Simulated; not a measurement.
# Te3MoF: what a guessed cell relaxes into

Aim: relax a trial structure of Te3MoF and see where it ends.

Computed with an electronic-structure code (DFT PBE, scalar-relativistic, plane waves, PAW, unless a step's input says otherwise).

## Step 1: The starting structure

The structure is cubic, space group Pm-3m (No. 221). The conventional cell has a = 5.098 Å, b = 5.098 Å, c = 5.098 Å, α = 90.00°, β = 90.00°, γ = 90.00°. Around Te (site symmetry 4/mmm) lie 2 F at 2.55 Å and 8 Te at 3.60 Å and 4 Mo at 3.60 Å. Mo (site symmetry m-3m) has 12 Te at 3.60 Å as nearest neighbours. Around F (site symmetry m-3m) lie 6 Te at 2.55 Å.

As a file:

```cif
data_structure
_symmetry_space_group_name_H-M 'Pm-3m'
_symmetry_Int_Tables_number 221
_cell_length_a 5.0978
_cell_length_b 5.0978
_cell_length_c 5.0978
_cell_angle_alpha 90.000
_cell_angle_beta 90.000
_cell_angle_gamma 90.000
_cell_volume 132.48
loop_
_atom_site_label
_atom_site_type_symbol
_atom_site_symmetry_multiplicity
_atom_site_Wyckoff_symbol
_atom_site_fract_x
_atom_site_fract_y
_atom_site_fract_z
_atom_site_occupancy
Te1 Te 3 d 0.00000 0.00000 0.50000 1
Mo1 Mo 1 b 0.50000 0.50000 0.50000 1
F1 F 1 a 0.00000 0.00000 0.00000 1
```

The cell is invented: species swapped into a database cell of TaAgO3 (Pm-3m, No. 221), with F on the Ta sites, Mo on the Ag sites and Te on the O sites. Lengths come from tabulated atomic sizes and are only a guess.

## Step 2: Probe: one point on a coarse mesh

input.yaml

```yaml
crystal:
  lattice:
    - [5.09784735, 0.0, 0.0]
    - [0.0, 5.09784735, 0.0]
    - [0.0, 0.0, 5.09784735]
  atoms:
    - { symbol: Te, position: [0.0, 0.0, 0.5] }
    - { symbol: Te, position: [0.0, 0.5, 0.0] }
    - { symbol: Te, position: [0.5, 0.0, 0.0] }
    - { symbol: Mo, position: [0.5, 0.5, 0.5], spin: 1.0 }
    - { symbol: F, position: [0.0, 0.0, 0.0] }
basis:
  ecutwfc: 420
kpoints:
  mp_grid: { grid: [4, 4, 4] }
hamiltonian:
  xc: pbe
scf:
  occupations: { method: gaussian, width: 0.1 }
  lower_state_search: "off"
output:
  forces: true
  stress: true
  eigenvalues: true
  populations: true
magnetization:
  spin_polarized: true
```

The run is started by

```sh
$ dft run input.yaml --threads 1 --pin off --max-ram 2560MiB --backend cpu --events-out ev --progress --plain --runs-dir out
```

Log, cut to the lines that bear on the results:

```text
Warning: RAYON_NUM_THREADS=1 ignored (pool sized by the plan → 1); use --threads N
[...]
Pseudopotentials: kind: paw
Pseudopotential: Te, paw, valence charge 16, recommended cutoff 420 eV (normal), Te.paw
Pseudopotential: Mo, paw, valence charge 14, recommended cutoff 420 eV (normal), Mo.paw
Pseudopotential: F, paw, valence charge 7, recommended cutoff 420 eV (normal), F.paw
Functional definition: PBE
[...]
Crystal: 5 atoms, lattice volume = 132.483 Å³
Basis set: ecut = 420 eV, 2553 PW (Γ), exchange–correlation on 72×72×72 points (8 copies of the dense FFT grid, shifted against one another)
Bands: 42, of which v1, the nominal top of the filled ones, is band 35 counted from 1 (34 counted from 0)
Symmetry: 48 space group operations
[...]
  atom   1  Te     0.00000000    -0.00000000     0.00000000
  atom   2  Te     0.00000000     0.00000000     0.00000000
  atom   3  Te    -0.00000000    -0.00000000     0.00000000
  atom   4  Mo     0.00000000    -0.00000000    -0.00000000
  atom   5  F     -0.00000000    -0.00000000    -0.00000000
[...]
--- Stress (GPa, compression-positive) ---
       -3.068556       0.000000       0.000000
        0.000000      -3.068556       0.000000
        0.000000       0.000000      -3.068556
  P = ⅓ Tr σ = -3.0686 GPa (-30.686 kbar)
--- Band table (eV; the first three rows and the last of 20) ---
[...]
--- Löwdin populations: 5 sites ---
  site symbol       q [e]    m [muB]
     0     Te     15.9101    -0.1843
     1     Te     15.9101    -0.1843
     2     Te     15.9101    -0.1843
     3     Mo     13.5372     4.0999
     4      F      7.5059     0.0004
  spilling = 0.003283 (of n_electrons = 69.000000)
```

Wall time 9.2 s (1 thread of Arm Neoverse V2, shared host); peak memory 0.43 GiB.

By site:

| atom | moment in the atom's sphere (μB) | Löwdin electrons |
| --- | --- | --- |
| Te1 | -0.08 | 15.91 |
| Te2 | -0.08 | 15.91 |
| Te3 | -0.08 | 15.91 |
| Mo4 | 3.74 | 13.54 |
| F5 | 0.00 | 7.51 |

The Löwdin counts miss 0.23 of the 69 electrons, which the atomic orbitals do not span, so they are no charges.

The probe gives pressure -3.1 GPa, largest force 0.00 eV/Å, gap on this mesh none (metal). The relaxation goes to the converged mesh at once.

## Step 3: Final relaxation

input.yaml

```yaml
crystal:
  lattice:
    - [5.09784735, 0.0, 0.0]
    - [0.0, 5.09784735, 0.0]
    - [0.0, 0.0, 5.09784735]
  atoms:
    - { symbol: Te, position: [0.0, 0.0, 0.5] }
    - { symbol: Te, position: [0.0, 0.5, 0.0] }
    - { symbol: Te, position: [0.5, 0.0, 0.0] }
    - { symbol: Mo, position: [0.5, 0.5, 0.5], spin: 4.11 }
    - { symbol: F, position: [0.0, 0.0, 0.0] }
basis:
  ecutwfc: 420
kpoints:
  mp_grid: { grid: [8, 8, 8] }
hamiltonian:
  xc: pbe
scf:
  occupations: { method: gaussian, width: 0.1 }
output:
  forces: true
  stress: true
  eigenvalues: true
  populations: true
magnetization:
  spin_polarized: true
relax:
  adjacent_minimum: "off"
  f_tol: 0.01
  max_steps: 80
  cell: { stress_tol: 0.05 }
```

The run is started by

```sh
$ dft run input.yaml --threads 1 --pin off --max-ram 2560MiB --backend cpu --events-out ev --progress --plain --runs-dir out
```

Log:

```text
Warning: RAYON_NUM_THREADS=1 ignored (pool sized by the plan → 1); use --threads N
Engine: dft, aarch64-unknown-linux-gnu
Pseudopotentials: kind: paw
Pseudopotential: Te, paw, valence charge 16, recommended cutoff 420 eV (normal), Te.paw
Pseudopotential: Mo, paw, valence charge 14, recommended cutoff 420 eV (normal), Mo.paw
Pseudopotential: F, paw, valence charge 7, recommended cutoff 420 eV (normal), F.paw
Functional definition: PBE
  parameter kappa = 0.804
  parameter beta = 0.06672455060314922
  exchange = pbe_x(kappa = kappa, mu = beta*pi^2/3)
  correlation = pbe_c(beta = beta)
Crystal: 5 atoms, lattice volume = 132.483 Å³
Basis set: ecut = 420 eV, 2553 PW (Γ), exchange–correlation on 72×72×72 points (8 copies of the dense FFT grid, shifted against one another)
Bands: 44, of which v1, the nominal top of the filled ones, is band 35 counted from 1 (34 counted from 0)
Symmetry: 48 space group operations
Space group: Pm-3m (ITA 221), of the structure as read, at distance tolerance 5.1e-5 Å
Magnetic group: BNS 221.92 (UNI 1594), of the structure as read, at distance tolerance 5.1e-5 Å
k-points: 35 of 512
Non-local potential: Te, projectors of the file, l = 0: 2, l = 1: 2, l = 2: 2, l = 3: 2
Non-local potential: Mo, projectors of the file, l = 0: 3, l = 1: 2, l = 2: 2, l = 3: 1
Non-local potential: F, projectors of the file, l = 0: 2, l = 1: 2, l = 2: 1
PAW form: soft (Blöchl's): semilocal exchange-correlation on the pseudo side does not see the compensation charge
PAW one-centre angular grid: Te, 590 points (default); XC on 64 Gauss nodes
PAW one-centre angular grid: Mo, 590 points (default); XC on 64 Gauss nodes
PAW one-centre angular grid: F, 110 points (default); XC on 64 Gauss nodes
Initial density: superposition of atomic densities (chi_scale 0.1, normalization cell, long waves kept (reshape's long-wave potential 0.21 eV rms))
Starting moments: Σ|m| = 4.11 μB on 1 of 5 sites
Initial wavefunctions: pseudopotential atomic-orbital guess
Functional: x = pbe(κ = 0.804, μ = 0.2195149727645171), c = pbe(β = 0.06672455060314922)
SCF iter   1: F=—  HF=-26713.197704 eV  |F-HF|=—  |Δ(HF+E_count)|=         —  Δρ=1.55e-1 (↑1.54e-1 ↓1.55e-1)  dr2=1.62e2  dr2_m=3.95e-2  M=4.800 μB ∫|m|=4.800 μB  β_m=0.30  ethr=3.10e-3  ⟨swp⟩=7.9  Hψ=12551  notcnv=0  defer=4
Mixer restart at iter 1: flushing history
preconditioner: auto → Kerker (q_TF=auto, 2.447 Å⁻¹)  [metal: Δε(μ)=0.007 eV  Ē_g=7.258 eV  σ=0.100 eV  W_gap=0.04  n_scr=26 (ndim 8)  ℏωp=17.4 eV  f_vac=0.000  D(μ)=4.88/eV (n_scr^D=32)]
spin=Collinear: Kerker preconditioning applied to the charge; magnetization (m = ρ↑ − ρ↓) channel mixes plain (no charge-response kernel on spin).
SCF iter   2: F=—  HF=-26699.775380 eV  |F-HF|=—  |Δ(HF+E_count)|=    1.34e1  Δρ=4.44e-2 (↑4.44e-2 ↓4.44e-2)  dr2=6.05e0  dr2_m=1.68e-2  M=3.776 μB ∫|m|=4.335 μB  β_m=0.28  ethr=3.10e-3  ⟨swp⟩=3.9  Hψ=7773  notcnv=0  defer=157
SCF iter   3: F=—  HF=-26698.860155 eV  |F-HF|=—  |Δ(HF+E_count)|=   9.15e-1  Δρ=2.24e-2 (↑2.15e-2 ↓2.24e-2)  dr2=2.23e0  dr2_m=8.66e-3  M=3.754 μB ∫|m|=4.384 μB  β_m=0.64  ethr=3.10e-3  ⟨swp⟩=2.1  Hψ=5170  notcnv=0  defer=156
SCF iter   4: F=—  HF=-26698.533774 eV  |F-HF|=—  |Δ(HF+E_count)|=   3.26e-1  Δρ=1.71e-2 (↑1.71e-2 ↓1.68e-2)  dr2=2.18e0  dr2_m=3.53e-3  M=3.675 μB ∫|m|=4.538 μB  β_m=0.73  ethr=3.10e-3  ⟨swp⟩=2.4  Hψ=5242  notcnv=0  defer=179
SCF iter   5: F=—  HF=-26698.236083 eV  |F-HF|=—  |Δ(HF+E_count)|=   2.98e-1  Δρ=7.17e-3 (↑6.81e-3 ↓7.17e-3)  dr2=4.79e-1  dr2_m=2.16e-3  M=3.686 μB ∫|m|=4.569 μB  β_m=0.87  ethr=3.10e-3  ⟨swp⟩=2.0  Hψ=3837  notcnv=0  defer=176
SCF iter   6: F=—  HF=-26698.177034 eV  |F-HF|=—  |Δ(HF+E_count)|=   5.90e-2  Δρ=3.67e-3 (↑3.32e-3 ↓3.67e-3)  dr2=8.80e-2  dr2_m=1.20e-4  M=3.754 μB ∫|m|=4.571 μB  β_m=0.88  ethr=6.94e-4  ⟨swp⟩=2.1  Hψ=4002  notcnv=0  defer=173
SCF iter   7: F=—  HF=-26698.167915 eV  |F-HF|=—  |Δ(HF+E_count)|=         —  Δρ=2.00e-3 (↑1.87e-3 ↓2.00e-3)  dr2=3.15e-2  dr2_m=1.39e-4  M=3.770 μB ∫|m|=4.574 μB  β_m=0.88  ethr=1.28e-4  ⟨swp⟩=1.6  Hψ=3542  notcnv=0  defer=164
Mixer restart at iter 7: flushing history
SCF iter   8: F=—  HF=-26698.168824 eV  |F-HF|=—  |Δ(HF+E_count)|=   9.09e-4  Δρ=3.23e-3 (↑3.23e-3 ↓2.79e-3)  dr2=2.56e-2  dr2_m=7.01e-5  M=3.771 μB ∫|m|=4.570 μB  β_m=0.53  ethr=4.57e-5  ⟨swp⟩=2.0  Hψ=4339  notcnv=0  defer=164
SCF iter   9: F=—  HF=-26698.163785 eV  |F-HF|=—  |Δ(HF+E_count)|=   5.04e-3  Δρ=8.01e-4 (↑8.01e-4 ↓6.06e-4)  dr2=1.43e-3  dr2_m=2.06e-5  M=3.771 μB ∫|m|=4.571 μB  β_m=0.84  ethr=3.71e-5  ⟨swp⟩=2.1  Hψ=4738  notcnv=0  defer=158
SCF iter  10: F=—  HF=-26698.163503 eV  |F-HF|=—  |Δ(HF+E_count)|=   2.82e-4  Δρ=7.12e-5 (↑7.12e-5 ↓6.98e-5)  dr2=4.10e-5  dr2_m=2.12e-7  M=3.771 μB ∫|m|=4.570 μB  β_m=0.92  ethr=2.08e-6  ⟨swp⟩=2.0  Hψ=3896  notcnv=0  defer=158
SCF iter  11: F=—  HF=-26698.163570 eV  |F-HF|=—  |Δ(HF+E_count)|=   6.65e-5  Δρ=3.93e-5 (↑3.93e-5 ↓2.49e-5)  dr2=1.17e-5  dr2_m=2.59e-7  M=3.772 μB ∫|m|=4.570 μB  β_m=0.96  ethr=5.94e-8  ⟨swp⟩=2.0  Hψ=4064  notcnv=0  defer=158
SCF iter  12: F=—  HF=-26698.163571 eV  |F-HF|=—  |Δ(HF+E_count)|=   1.01e-6  Δρ=1.66e-5 (↑1.66e-5 ↓1.47e-5)  dr2=2.79e-6  dr2_m=3.88e-8  M=3.771 μB ∫|m|=4.570 μB  β_m=0.98  ethr=1.69e-8  ⟨swp⟩=2.9  Hψ=5240  notcnv=0  defer=158
SCF iter  13: F=—  HF=-26698.163570 eV  |F-HF|=—  |Δ(HF+E_count)|=   4.24e-7  Δρ=1.08e-5 (↑1.08e-5 ↓5.56e-6)  dr2=4.17e-7  dr2_m=2.18e-8  M=3.771 μB ∫|m|=4.570 μB  β_m=0.99  ethr=4.04e-9  ⟨swp⟩=2.7  Hψ=5060  notcnv=0  defer=158
SCF iter  14: F=—  HF=-26698.163571 eV  |F-HF|=—  |Δ(HF+E_count)|=   3.06e-7  Δρ=2.60e-6 (↑2.60e-6 ↓2.44e-6)  dr2=6.80e-8  dr2_m=5.68e-10  M=3.771 μB ∫|m|=4.570 μB  β_m=0.99  ethr=6.05e-10  ⟨swp⟩=2.0  Hψ=4925  notcnv=0  defer=158
SCF iter  15: F=-26698.163571 eV  HF=-26698.163571 eV  |F-HF|=1.32e-8  |Δ(HF+E_count)|=   1.20e-8  Δρ=1.60e-6 (↑1.60e-6 ↓1.06e-6)  dr2=1.91e-8  dr2_m=2.39e-10  M=3.771 μB ∫|m|=4.570 μB  ethr=9.86e-11  ⟨swp⟩=10.0  Hψ=12064  notcnv=0
SCF 1 converged in 15 iterations: F = -26698.163571 eV  dr2 = 1.91e-8
relax step   1: F+E_penalty+E_count = -26698.16357056 eV  Δ(F+E_penalty+E_count) = +0.000e0 eV  max|allowed force component| = 6.048e-29 eV/Å  Δτ_max = 0.0000 Å  P = -3.060 GPa  Ω = 132.483 Å³  (15 SCF iters, dr2 threshold 1.00e-7 eV, accepted)
[... from here on, the SCF cycles and remarks between the steps are left out ...]
relax step   2: F+E_penalty+E_count = -26698.23391465 eV  Δ(F+E_penalty+E_count) = -7.034e-2 eV  max|allowed force component| = 1.615e-29 eV/Å  Δτ_max = 0.0000 Å  P = +1.939 GPa  Ω = 119.950 Å³  energy of the carried Pulay correction = +9.415e-3 eV  (11 SCF iters, dr2 threshold 5.00e-7 eV, accepted)
relax step   3: F+E_penalty+E_count = -26698.25426174 eV  Δ(F+E_penalty+E_count) = -2.035e-2 eV  max|allowed force component| = 1.793e-29 eV/Å  Δτ_max = 0.0000 Å  P = -0.193 GPa  Ω = 124.519 Å³  energy of the carried Pulay correction = +5.876e-3 eV  (10 SCF iters, dr2 threshold 5.00e-7 eV, accepted)
relax step   4: F+E_penalty+E_count = -26698.25486309 eV  Δ(F+E_penalty+E_count) = -6.014e-4 eV  max|allowed force component| = 1.283e-29 eV/Å  Δτ_max = 0.0000 Å  P = -0.011 GPa  Ω = 124.090 Å³  energy of the carried Pulay correction = +6.203e-3 eV  (7 SCF iters, dr2 threshold 9.36e-8 eV, accepted)
relax step   5: F+E_penalty+E_count = -26698.25043015 eV  Δ(F+E_penalty+E_count) = +4.433e-3 eV  max|allowed force component| = 4.228e-29 eV/Å  Δτ_max = 0.0000 Å  P = -0.072 GPa  Ω = 124.090 Å³  stress off target by 7.23e-2 GPa  SCF on the basis re-selected at this cell (its energy is not comparable with the rows above)  (10 SCF iters)
relax step   6: F+E_penalty+E_count = -26698.25059087 eV  Δ(F+E_penalty+E_count) = -1.607e-4 eV  max|allowed force component| = 1.517e-29 eV/Å  Δτ_max = 0.0000 Å  P = -0.002 GPa  Ω = 123.928 Å³  energy of the carried Pulay correction = +1.229e-4 eV  (7 SCF iters, dr2 threshold 1.31e-8 eV, accepted)
relax step   7: F+E_penalty+E_count = -26698.25042743 eV  Δ(F+E_penalty+E_count) = +1.634e-4 eV  max|allowed force component| = 5.732e-30 eV/Å  Δτ_max = 0.0000 Å  P = -0.003 GPa  Ω = 123.928 Å³  stress off target by 3.31e-3 GPa  SCF on the basis re-selected at this cell (its energy is not comparable with the rows above)  (8 SCF iters)
basis re-selected at this cell: Δ(F+E_penalty+E_count) = +1.634e-4 eV, ΔP = -0.001 GPa vs the last step (what re-selecting the basis moved, of the pressure what is left beyond the Pulay correction that the steps carried, after the strain that the cell walked since its last selection, with what the two solves' SCF thresholds leave and, on support functions, any second-order correction that the steps lacked; it is no measure of the basis error at this ecutwfc). This SCF's stress stands 3.31e-3 GPa from its target on what of the cell is left free (relax.cell.stress_tol is 5.00e-2 GPa) and its largest allowed force component is 5.73e-30 eV/Å (relax.f_tol is 1.00e-2 eV/Å): within both
SCF converged after 8 iterations
Magnetization: 3.7226 μB (36.3613 up, 32.6387 down)
Absolute magnetization: 4.3879 μB (∫|ρ↑−ρ↓|, with the PAW one-centre terms)
Spin contamination: 0.3419 ħ² per cell (⟨S²⟩ above its minimum at these occupations)
Per-site moments (μB) at R_I (Å): [(-0.051056294637760735, 1.028294035529833), (-0.05105629463776145, 1.028294035529833), (-0.05105629463776095, 1.028294035529833), (3.638636929512884, 1.4542273711536513), (0.008179815709688124, 1.028294035529833)]
Free energy (F): -26698.250427 eV
Harris-Foulkes:  -26698.250427 eV  (|F-HF|=1.46e-11)
Internal energy: -26698.223480 eV  (E = F + TS)
E sigma→0 (E₀):  -26698.236954 eV
Entropy (-TS):   -0.026947 eV (-5.389 meV/atom)
Fermi energy:    10.874385 eV
--- Per-component energies (eV) ---
  E_band       = -916.599144
  E_kinetic    = 1185.045059
  E_local      = -5113.513934  (includes V_loc(G=0)·N_el)
  E_nonlocal   = -710.401619
  E_hartree    = 2854.490700
  E_xc         = -631.895615
  E_vxc        = -637.767639  (∫ρ·V_xc dr)
  E_paw        = -17388.533694  (= ΣΔE_a)
  E_vpaw       = -1348.944091  (= ΣTr[D̂ρ^β])
  E_aug_tail   = 0.001666  (compensation charges beyond the density's cutoff)
  E_ewald      = -6893.416043
  E_smearing   = -0.026947  (= −TS)
  E_closure    = 0.000000  (closes the sum)
  Σ components = -26698.250427   (vs F -26698.250427, Δ=0.00e0)
--- Forces (eV/Å), atoms counted from 1 ---
  atom   1  Te     0.00000000     0.00000000    -0.00000000
  atom   2  Te     0.00000000    -0.00000000     0.00000000
  atom   3  Te     0.00000000    -0.00000000    -0.00000000
  atom   4  Mo     0.00000000    -0.00000000     0.00000000
  atom   5  F      0.00000000    -0.00000000     0.00000000
  max |Σ_I F_I| component: 1.34e-29 eV/Å
--- Stress (GPa, compression-positive) ---
       -0.003308       0.000000       0.000000
        0.000000      -0.003308       0.000000
        0.000000       0.000000      -0.003308
  P = ⅓ Tr σ = -0.0033 GPa (-0.033 kbar)
--- Band table (eV; the first three rows and the last of 70) ---
  k-point 0 ↑: bands = ["-51.1857", "-26.9606", "-26.9377", "-26.9377", "-26.8846", "-26.8846", "-26.8846", "-26.8558", "-26.8558", "-26.8558", "-26.6537", "-26.6537", "-26.6491", "-26.6491", "-26.6491", "-26.6390", "-25.3799", "-25.3799", "-25.3799", "-14.5817", "-1.8210", "0.4319", "0.4319", "2.5209", "2.5209", "2.5209", "7.7917", "7.7917", "7.7917", "9.2371", "9.2371", "9.2419", "9.2419", "9.2419", "9.6982", "9.6982", "9.6982", "10.5790", "12.6661", "12.6661", "12.6661", "16.1575", "16.1575", "16.1575"]
[... 3 lines left out ...]
--- Relaxed structure (5 steps of the walk, 5 accepted, 2 SCFs on fresh bases) ---
  F+E_penalty+E_count = -26698.25042743 eV   max|allowed force component| = 5.732e-30 eV/Å   (the final SCF, on the basis selected at the relaxed cell)
  cell:  # Å, volume = 123.9282 Å³
    - [4.985668051053736, -1.80957167691384e-33, 1.580867496017856e-33]
    - [-1.4925957069001078e-33, 4.985668051053736, 0.0]
    - [1.5166698312049482e-33, 0.0, 4.985668051053736]
  atoms:
    - { symbol: Te, position: [-2.2037912420776784e-36, -1.294727354588968e-35, 0.5] }
    - { symbol: Te, position: [4.092755163287756e-36, 0.5, -6.296546405497474e-37] }
    - { symbol: Te, position: [0.5, -1.928317336582661e-36, 9.444819607859636e-37] }
    - { symbol: Mo, position: [0.5, 0.5, 0.5] }
    - { symbol: F, position: [-5.3520644446245344e-36, 5.7455985949278964e-36, 1.3380161111492437e-36] }
--- Löwdin populations: 5 sites ---
  site symbol       q [e]    m [muB]
     0     Te     15.8836    -0.1216
     1     Te     15.8836    -0.1216
     2     Te     15.8836    -0.1216
     3     Mo     13.5891     4.0221
     4      F      7.5032     0.0057
  spilling = 0.003721 (of n_electrons = 69.000000)
```

Wall time 2.7 min (1 thread of Arm Neoverse V2, shared host); peak memory 0.6 GiB.

Relaxation path:

| step | E - E(step 1) (eV/cell) | largest force component (eV/Å) | pressure (GPa) | volume (Å³) |
| --- | --- | --- | --- | --- |
| 1 | 0.0000 | 0.0000 | -3.06 | 132.48 |
| 2 | -0.0703 | 0.0000 | 1.94 | 119.95 |
| 3 | -0.0907 | 0.0000 | -0.19 | 124.52 |
| 4 | -0.0913 | 0.0000 | -0.01 | 124.09 |
| 5 | -0.0869 | 0.0000 | -0.07 | 124.09 |
| 6 | -0.0870 | 0.0000 | 0.00 | 123.93 |
| 7 | -0.0869 | 0.0000 | 0.00 | 123.93 |

Step 1 is the start. Steps 5, 7 each repeat the geometry before them on a plane-wave basis chosen anew, so the energy can jump there without any move.

|  | before | after | change |
| --- | --- | --- | --- |
| a (Å) | 5.098 | 4.986 | -2.2 % |
| b (Å) | 5.098 | 4.986 | -2.2 % |
| c (Å) | 5.098 | 4.986 | -2.2 % |
| volume (Å³/atom) | 26.50 | 24.79 | -6.5 % |
| shortest distance (Å) | 2.549 | 2.493 | -2.2 % |
| space group (0.01 Å) | Pm-3m | Pm-3m | same |

Forces and stress were held to the start's 48 operations: a distortion of lower symmetry was not tested.

Site by site:

| atom | moment in the atom's sphere (μB) | Löwdin electrons |
| --- | --- | --- |
| Te1 | -0.05 | 15.88 |
| Te2 | -0.05 | 15.88 |
| Te3 | -0.05 | 15.88 |
| Mo4 | 3.64 | 13.59 |
| F5 | 0.01 | 7.50 |

The Löwdin counts miss 0.26 of the 69 electrons, which the atomic orbitals do not span, so they are no charges.

(Part 1 of 3 ends here.)
